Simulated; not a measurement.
# Nb in [Kr] 4d4 5s1: an all-electron calculation

Aim: the levels, the sizes of the orbitals and the parts of the energy of neutral niobium.

Method: non-relativistic Kohn-Sham, PBEsol, spin-unpolarised, spherical densities, point nucleus. Code: a radial shooting solver on a logarithmic mesh, Libxc functionals.

**1. What is computed**

```
element       : niobium (Z = 41)
charge        : 0
electrons     : 41
configuration : [Kr] 4d4 5s1
```

Outer shells as boxes (Hund's rule):

Nb
```
[Kr] core
4d [↑ ][↑ ][↑ ][↑ ][  ]
5s [↑ ]
```

**2. Self-consistent calculation**

The run's settings:

```text
Z 41
configuration [Kr] 4d4 5s1
relativity non-relativistic
functional pbe_sol,pbe_sol
spin unpolarised
nucleus point
```

Run with:

```sh
$ python run_ks.py task.json out
```

The same process makes all the runs of this session.

Q: Predict the outcome of this run.

**Answer**, as computed:

```
                        quantity                value
                    total energy  -3753.01010 hartree
exchange-correlation share of it               3.05 %
                            −T/E               0.9995
          highest occupied level        4d, -3.254 eV
    most extended occupied level  5s, <r> = 3.83 bohr
 radius at density 0.001 e/bohr³            4.83 bohr
    maxima of the radial density                    4
         ionisation energy, NIST      6.759 (exp.) eV
```

**Reading.** 5 principal shells are occupied and 4 maxima appear in the radial density; where shells overlap, one shows as a shoulder or not at all. −T/E = 0.9995, near the virial value of 1. The top level binds by 3.254 eV, 48 % of the NIST ionisation energy of 6.759 eV; the potential of a semilocal functional falls off too fast, so its top eigenvalue is too shallow. Relativity is left out here, which matters for elements this heavy. Spin polarisation and multiplet splitting are left out.

**Sources of the measured values.**

NIST reports: ionisation energy of Nb 6.75885 eV.

Timing: the run behind this took 0.08 s of wall time on one thread (processor not recorded).
